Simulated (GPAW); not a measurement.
Ge3Pd:

```
Pd Ge
1.0
     4.14202    0.00000    0.00000
     0.00000    4.14202    0.00000
     0.00000    0.00000    4.14202
Pd Ge
1 3
Direct
  0.00000 0.00000 0.00000
  0.50000 0.50000 0.00000
  0.50000 0.00000 0.50000
  0.00000 0.50000 0.50000
```

The cell comes from a database or a generator and needn't be the stable form of this composition.

- Program: GPAW 26.7.0
- Task: relaxation of cell and atoms
- Functional: PBEsol
- Dispersion: D3
- Potentials or basis: PAW data sets generated in the run's folder for this functional
- Cutoff: 600 eV
- Basis: pw
- k mesh: 7 × 7 × 7
- Occupations: fermi-dirac, width 0.05 eV
- Spin: no spin polarisation

At the start: pressure -6.9 GPa; volume 17.77 Å³/atom.

Task: Where does the relaxation end?

Result: Over 4 steps the energy falls by 30.8 meV/atom and the volume is 16.47 Å³/atom (-7.3 %); space group Pm-3m (No. 221, to 0.05 Å).

Step by step:
```csv
step,energy change (eV),largest force (eV/Å),pressure (GPa),volume (Å³)
1,0.0000,0.0000,-6.91,71.06
2,-0.0241,0.0000,-6.30,70.48
3,-0.1212,0.0000,1.07,65.19
4,-0.1233,0.0000,-0.12,65.89
```

Final structure:
```
Pd Ge
1.0
     4.03891    0.00000    0.00000
     0.00000    4.03891    0.00000
     0.00000    0.00000    4.03891
Pd Ge
1 3
Direct
  0.00000 0.00000 0.00000
  0.50000 0.50000 0.00000
  0.50000 0.00000 0.50000
  0.00000 0.50000 0.50000
```

Caveat: the real-space grid changes only in steps as the cell moves; pairwise dispersion overbinds metals, which lowers pressure and volume.

Cost: the PBEsol+D3 cell relaxation behind this (4 atoms in its input) took 3.4 min on one thread of Intel Xeon at 2.5 GHz (Skylake/Cascade Lake). The host was shared with other jobs.
